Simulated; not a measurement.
# Al3Ag (Pm-3m): a series of runs

One crystal, Al3Ag, is run at these levels: PBEsol; tasks: single point.

Program: an electronic-structure code. These are calculated values, not measurements. Logs are shortened: lines on timing, memory, paths and dates and some standing lists are left out, and cuts for length are marked.

## Step 1: The structure

Symmetry: Pm-3m, No. 221, cubic system. Conventional cell: a = 4.082 Å, b = 4.082 Å, c = 4.082 Å, α = 90.00°, β = 90.00°, γ = 90.00°. Ag (site symmetry m-3m) is surrounded by 12 Al at 2.89 Å. Al (site symmetry 4/mmm) has 4 Ag at 2.89 Å and 8 Al at 2.89 Å as nearest neighbours.

The cell comes from a database or a generator and needn't be the stable form of this composition.

## Step 2: Single point, PBEsol, 15.98 Å³/atom (volume scaled by 0.94)

The input, input.yaml:

```yaml
crystal:
  lattice:
    - [3.9981934373, 0.0, 0.0]
    - [0.0, 3.9981934373, 0.0]
    - [0.0, 0.0, 3.9981934373]
  atoms:
    - { symbol: Ag, position: [0.0, 0.0, 0.0] }
    - { symbol: Al, position: [0.5, 0.5, 0.0] }
    - { symbol: Al, position: [0.5, 0.0, 0.5] }
    - { symbol: Al, position: [0.0, 0.5, 0.5] }
kpoints:
  mp_grid: { grid: [7, 7, 7] }
scf:
  occupations: { method: fermi_dirac, width: 0.05 }
hamiltonian:
  xc: pbesol
  pseudopotentials: { kind: all_electron, lapw: { basis_error: 0.001 } }
output:
  forces: true
  stress: true
  eigenvalues: true
```

Potentials or basis: all-electron LAPW, scalar-relativistic.

Launch:

```bash
dft run input.yaml --threads 2 --pin off --max-ram 8192MiB --backend cpu --events-out ev --progress --plain --runs-dir out
```

Output:

```text
Warning: RAYON_NUM_THREADS=2 ignored (pool sized by the plan → 2); use --threads N
LAPW: plane waves up to 7.192 Å⁻¹, error target 1.0e-3 eV per atom; small_component_spin mean_spin; Al in spheres of 1.254 Å, 11 of its electrons in bands, Dirac shells []; Ag in spheres of 1.573 Å, 19 of its electrons in bands, Dirac shells [] (how accurate: hamiltonian.pseudopotentials.lapw.basis_error, Limitations)
Engine: dft, aarch64-unknown-linux-gnu
Pseudopotentials: kind: all_electron
Pseudopotential: Ag, LAPW, valence charge 19, lapw/all_electron/scalar/gaussian/Ag, Koelling and Harmon's equation, gaussian nucleus
Pseudopotential: Al, LAPW, valence charge 11, lapw/all_electron/scalar/gaussian/Al, Koelling and Harmon's equation, gaussian nucleus
Functional definition: PBEsol
  exchange = pbesol_x
  correlation = pbesol_c
Crystal: 4 atoms, lattice volume = 63.913 Å³
Basis set: ecut = 197.06430057154935 eV, 389 PW (Γ), exchange–correlation at level 2
Bands: 32, of which v1, the nominal top of the filled ones, is band 26 counted from 1 (25 counted from 0)
Symmetry: 48 space group operations
Space group: Pm-3m (ITA 221), of the structure as read, at distance tolerance 4.0e-5 Å
k-points: 20 of 343
Non-local potential: Ag, projectors of the file, none
Non-local potential: Al, projectors of the file, none
Initial density: superposition of atomic densities (chi_scale 0.1, normalization cell, long waves kept (reshape's long-wave potential 0.00 eV rms))
Initial wavefunctions: plane waves of lowest kinetic energy (no species holds an atomic orbital)
Functional: x = pbesol(κ = 0.804, μ = 0.12345679012345678), c = pbesol(β = 0.046)
iter 1 solved again at ethr=1.73e-3 eV; its pass at ethr=1.00e-1 eV (dr2=8.99e-1 eV) is discarded
SCF iter   1: F=—  HF=-164372.982499 eV  |F-HF|=—  |Δ(HF+E_count)|=         —  Δρ=2.69e-2  dr2=9.02e-1  ethr=1.73e-3  ⟨swp⟩=2.0  Hψ=4478  notcnv=0
preconditioner: auto → Resta (q_TF=auto, 2.636 Å⁻¹)  ε∞=7.9  [insulator: Δε(μ)=0.253 eV  Ē_g=7.933 eV  σ=0.050 eV  W_gap=0.65  n_scr=18 (ndim 8)  ℏωp=20.8 eV  f_vac=0.000  D(μ)=0.48/eV (n_scr^D=0)  ε∞_Penn≈7.9]
SCF iter   2: F=—  HF=-164372.717265 eV  |F-HF|=—  |Δ(HF+E_count)|=   2.65e-1  Δρ=1.60e-2  dr2=2.84e-1  ethr=1.73e-3  ⟨swp⟩=3.0  Hψ=2127  notcnv=0
preconditioner: auto → Kerker (q_TF=auto, 2.636 Å⁻¹)  [metal: Δε(μ)=0.061 eV  Ē_g=9.670 eV  σ=0.050 eV  W_gap=0.29  n_scr=18 (ndim 8)  ℏωp=20.8 eV  f_vac=0.000  D(μ)=1.21/eV (n_scr^D=6)]
SCF iter   3: F=—  HF=-164371.690356 eV  |F-HF|=—  |Δ(HF+E_count)|=    1.03e0  Δρ=8.87e-3  dr2=4.79e-2  ethr=5.45e-4  ⟨swp⟩=3.0  Hψ=1951  notcnv=0
SCF iter   4: F=—  HF=-164371.667799 eV  |F-HF|=—  |Δ(HF+E_count)|=         —  Δρ=3.83e-3  dr2=1.35e-2  ethr=9.21e-5  ⟨swp⟩=2.0  Hψ=1762  notcnv=0
the basis was enlarged: its passes take 80.2 KiB over the memory plan, 2 of 2 planned eigensolver slots
SCF iter   5: F=—  HF=-164371.661267 eV  |F-HF|=—  |Δ(HF+E_count)|=   6.53e-3  Δρ=1.44e-3  dr2=1.93e-3  ethr=2.59e-5  ⟨swp⟩=2.2  Hψ=1756  notcnv=0
iter 6 solved again at ethr=1.88e-7 eV; its pass at ethr=3.72e-6 eV (dr2=9.78e-5 eV) is discarded
SCF iter   6: F=—  HF=-164371.660810 eV  |F-HF|=—  |Δ(HF+E_count)|=   4.57e-4  Δρ=2.98e-4  dr2=9.80e-5  ethr=1.88e-7  ⟨swp⟩=2.0  Hψ=3111  notcnv=0
SCF iter   7: F=—  HF=-164371.660714 eV  |F-HF|=—  |Δ(HF+E_count)|=   9.51e-5  Δρ=1.67e-4  dr2=3.62e-5  ethr=1.88e-7  ⟨swp⟩=2.0  Hψ=1748  notcnv=0
SCF iter   8: F=—  HF=-164371.660671 eV  |F-HF|=—  |Δ(HF+E_count)|=   4.34e-5  Δρ=2.74e-5  dr2=1.02e-6  ethr=6.97e-8  ⟨swp⟩=2.2  Hψ=1758  notcnv=0
SCF iter   9: F=—  HF=-164371.660671 eV  |F-HF|=—  |Δ(HF+E_count)|=   3.61e-7  Δρ=8.20e-6  dr2=1.13e-7  ethr=1.97e-9  ⟨swp⟩=2.0  Hψ=1748  notcnv=0
SCF iter  10: F=-164371.660671 eV  HF=-164371.660671 eV  |F-HF|=2.18e-8  |Δ(HF+E_count)|=   2.31e-8  Δρ=3.19e-6  dr2=1.76e-8  ethr=2.18e-10  ⟨swp⟩=2.0  Hψ=1748  notcnv=0
SCF 1 converged in 10 iterations: F = -164371.660671 eV  dr2 = 1.76e-8
SCF converged after 10 iterations
Free energy (F): -164371.660671 eV
Harris-Foulkes:  -164371.660671 eV  (|F-HF|=2.18e-8)
Internal energy: -164371.654166 eV  (E = F + TS)
E sigma→0 (E₀):  -164371.657418 eV
Entropy (-TS):   -0.006504 eV (-1.626 meV/atom)
Fermi energy:    13.002916 eV
--- Per-component energies (eV) ---
  E_band       = -1739.871191
  E_kinetic    = 170987.208036
  E_xc         = -5479.211594
  E_electrostatic = -329879.650608  (all electrons and nuclei)
  E_smearing   = -0.006504  (= −TS)
  E_closure    = 0.000000  (closes the sum)
  E_atoms      = -164356.175999  (free atoms, spherical and without spin; not in F)
  Σ components = -164371.660671   (vs F -164371.660671, Δ=0.00e0)
  Basis errors (estimates in eV, not in F): energy 2.9e-4 per atom: plane waves 2.7e-4 (1.4e-4 summed), levels above the bands 5.1e-50, relativity 5.0e-9, radial functions 2.5e-5, core shells 4.0e-8; eigenvalues (radial functions only) 4.1e-6; not estimated: angular momenta, meshes, grids; target (lapw.basis_error) 1.0e-3; muffin-tin radii Al 1.254 Å, Ag 1.573 Å
--- Forces (eV/Å), atoms counted from 1 ---
  atom   1  Ag    -0.00000000     0.00000000     0.00000000
  atom   2  Al    -0.00000000    -0.00000000     0.00000000
  atom   3  Al    -0.00000000     0.00000000     0.00000000
  atom   4  Al     0.00000000     0.00000000     0.00000000
  max |Σ_I F_I| component: 4.03e-31 eV/Å
--- Stress (GPa, compression-positive) ---
        2.454860      -0.000000       0.000000
       -0.000000       2.454860       0.000000
        0.000000       0.000000       2.454860
  P = ⅓ Tr σ = 2.4549 GPa (24.549 kbar)
--- Band table (eV; the first three rows and the last of 20) ---
  k-point 0: bands = ["-90.2297", "-90.2264", "-90.2264", "-80.1123", "-51.9176", "-51.9176", "-51.9176", "-51.9114", "-51.9114", "-51.9114", "-51.8938", "-51.8938", "-51.8938", "-43.5958", "-43.5958", "-43.5958", "1.9868", "6.5807", "6.5807", "7.3542", "7.3542", "7.3542", "10.5672", "10.5672", "10.5672", "12.7237", "13.6090", "13.6090", "18.5344", "18.5344", "18.5344", "20.1628"]
  k-point 1: bands = ["-90.2295", "-90.2265", "-90.2264", "-80.1123", "-51.9172", "-51.9172", "-51.9170", "-51.9115", "-51.9115", "-51.9115", "-51.8944", "-51.8940", "-51.8940", "-43.5961", "-43.5958", "-43.5958", "2.1816", "6.5385", "6.6152", "7.2652", "7.2652", "7.3617", "9.3389", "10.8453", "10.8453", "13.1037", "13.6684", "14.9569", "17.4967", "17.4967", "17.8786", "19.4790"]
  k-point 2: bands = ["-90.2291", "-90.2269", "-90.2264", "-80.1123", "-51.9161", "-51.9161", "-51.9155", "-51.9119", "-51.9119", "-51.9115", "-51.8960", "-51.8947", "-51.8947", "-43.5966", "-43.5958", "-43.5958", "2.7577", "6.0830", "6.6947", "7.0913", "7.0913", "7.3786", "8.1023", "11.5919", "11.5919", "13.3878", "13.8447", "15.7006", "15.7006", "16.7527", "17.4772", "17.9771"]
  k-point 19: bands = ["-90.2276", "-90.2274", "-90.2274", "-80.1122", "-51.9197", "-51.9196", "-51.9196", "-51.9115", "-51.9058", "-51.9058", "-51.9057", "-51.8907", "-51.8907", "-43.5968", "-43.5968", "-43.5968", "5.7995", "6.1024", "6.1024", "7.5521", "7.5521", "8.0643", "8.4880", "9.0967", "9.0967", "11.0285", "11.1532", "11.1532", "12.1956", "22.6666", "22.6666", "22.8892"]
```

Wall time 6.1 s (2 threads of Arm Neoverse V1, shared host); peak memory 0.32 GiB.

Results:

```yaml
Free_energy: -164371.6607 eV
Pressure: 2.5 GPa
Band_gap_on_the_k_mesh: none (metal or under the smearing width)
```

## Step 3: Single point, PBEsol, 16.32 Å³/atom (volume scaled by 0.96)

input.yaml, as its differences from that of step 2:

```diff
@@ -2,5 +2,5 @@
   lattice:
-    - [3.9981934373, 0.0, 0.0]
-    - [0.0, 3.9981934373, 0.0]
-    - [0.0, 0.0, 3.9981934373]
+    - [4.0263506569, 0.0, 0.0]
+    - [0.0, 4.0263506569, 0.0]
+    - [0.0, 0.0, 4.0263506569]
   atoms:
```

Potentials or basis: all-electron LAPW, scalar-relativistic.

Launch:

```bash
dft run input.yaml --threads 2 --pin off --max-ram 8192MiB --backend cpu --events-out ev --progress --plain --runs-dir out
```

It took 5.7 s on 2 threads of Arm Neoverse V1, shared host; peak memory 0.31 GiB.

It converged, with:

```
Free energy            : -164371.6725 eV
Pressure               : 0.4 GPa
Band gap on the k mesh : none (metal or under the smearing width)
```

## Step 4: Single point, PBEsol, 16.66 Å³/atom (volume scaled by 0.98)

input.yaml, as its differences from that of step 3:

```diff
@@ -2,5 +2,5 @@
   lattice:
-    - [4.0263506569, 0.0, 0.0]
-    - [0.0, 4.0263506569, 0.0]
-    - [0.0, 0.0, 4.0263506569]
+    - [4.0541194699, 0.0, 0.0]
+    - [0.0, 4.0541194699, 0.0]
+    - [0.0, 0.0, 4.0541194699]
   atoms:
```

Launch:

```bash
dft run input.yaml --threads 2 --pin off --max-ram 8192MiB --backend cpu --events-out ev --progress --plain --runs-dir out
```

It took 5.4 s on 2 threads of Arm Neoverse V1, shared host; peak memory 0.31 GiB.

The run converged. Its results:

| Property | Result |
| --- | --- |
| Free energy | -164371.6675 eV |
| Pressure | -1.5 GPa |
| Band gap on the k mesh | none (metal or under the smearing width) |

## Step 5: Single point, PBEsol, 17.00 Å³/atom

input.yaml, as its differences from that of step 4:

```diff
@@ -2,5 +2,5 @@
   lattice:
-    - [4.0541194699, 0.0, 0.0]
-    - [0.0, 4.0541194699, 0.0]
-    - [0.0, 0.0, 4.0541194699]
+    - [4.081513, 0.0, 0.0]
+    - [0.0, 4.081513, 0.0]
+    - [0.0, 0.0, 4.081513]
   atoms:
```

Launch:

```bash
dft run input.yaml --threads 2 --pin off --max-ram 8192MiB --backend cpu --events-out ev --progress --plain --runs-dir out
```

Run time: 5.7 s. Hardware: 2 threads of Arm Neoverse V1, shared host; peak memory 0.31 GiB.

Results (log left out):

| Property | Result |
| --- | --- |
| Free energy | -164371.6475 eV |
| Pressure | -3.2 GPa |
| Band gap on the k mesh | none (metal or under the smearing width) |

## Step 6: Single point, PBEsol, 17.34 Å³/atom (volume scaled by 1.02)

input.yaml, as its differences from that of step 5:

```diff
@@ -2,5 +2,5 @@
   lattice:
-    - [4.081513, 0.0, 0.0]
-    - [0.0, 4.081513, 0.0]
-    - [0.0, 0.0, 4.081513]
+    - [4.1085436752, 0.0, 0.0]
+    - [0.0, 4.1085436752, 0.0]
+    - [0.0, 0.0, 4.1085436752]
   atoms:
```

Potentials or basis: all-electron LAPW, scalar-relativistic.

Launch:

```bash
dft run input.yaml --threads 2 --pin off --max-ram 8192MiB --backend cpu --events-out ev --progress --plain --runs-dir out
```

Run time: 5.7 s. Hardware: 2 threads of Arm Neoverse V1, shared host; peak memory 0.31 GiB.

Results (log left out):

* Free energy: -164371.6143 eV
* Pressure: -4.6 GPa
* Band gap on the k mesh: none (metal or under the smearing width)

## Step 7: Single point, PBEsol, 17.68 Å³/atom (volume scaled by 1.04)

input.yaml, as its differences from that of step 6:

```diff
@@ -2,5 +2,5 @@
   lattice:
-    - [4.1085436752, 0.0, 0.0]
-    - [0.0, 4.1085436752, 0.0]
-    - [0.0, 0.0, 4.1085436752]
+    - [4.1352232778, 0.0, 0.0]
+    - [0.0, 4.1352232778, 0.0]
+    - [0.0, 0.0, 4.1352232778]
   atoms:
```

Launch:

```bash
dft run input.yaml --threads 2 --pin off --max-ram 8192MiB --backend cpu --events-out ev --progress --plain --runs-dir out
```

Wall time 5.7 s (2 threads of Arm Neoverse V1, shared host); peak memory 0.31 GiB.

The run converged. Its results:

```
Free energy            : -164371.5694 eV
Pressure               : -5.9 GPa
Band gap on the k mesh : none (metal or under the smearing width)
```

## Step 8: Single point, PBEsol, 18.02 Å³/atom (volume scaled by 1.06)

input.yaml, as its differences from that of step 7:

```diff
@@ -2,5 +2,5 @@
   lattice:
-    - [4.1352232778, 0.0, 0.0]
-    - [0.0, 4.1352232778, 0.0]
-    - [0.0, 0.0, 4.1352232778]
+    - [4.1615629897, 0.0, 0.0]
+    - [0.0, 4.1615629897, 0.0]
+    - [0.0, 0.0, 4.1615629897]
   atoms:
```

Launch:

```bash
dft run input.yaml --threads 2 --pin off --max-ram 8192MiB --backend cpu --events-out ev --progress --plain --runs-dir out
```

Wall time 5.7 s (2 threads of Arm Neoverse V1, shared host); peak memory 0.3 GiB.

The run converged. Its results:

| Property | Result |
| --- | --- |
| Free energy | -164371.5141 eV |
| Pressure | -7.1 GPa |
| Band gap on the k mesh | none (metal or under the smearing width) |

## Step 9: For comparison

An earlier run on the cell as given: functional PBEsol; potentials or basis all-electron LAPW, scalar-relativistic; cutoff 187 eV (chosen from the basis error); basis error allowed 0.001 eV/atom; k mesh 7 × 7 × 7; occupations fermi-dirac, width 0.05 eV; no spin polarisation.

* Pressure: -3.2 GPa
* Band gap on the k mesh: none (metal or under the smearing width)
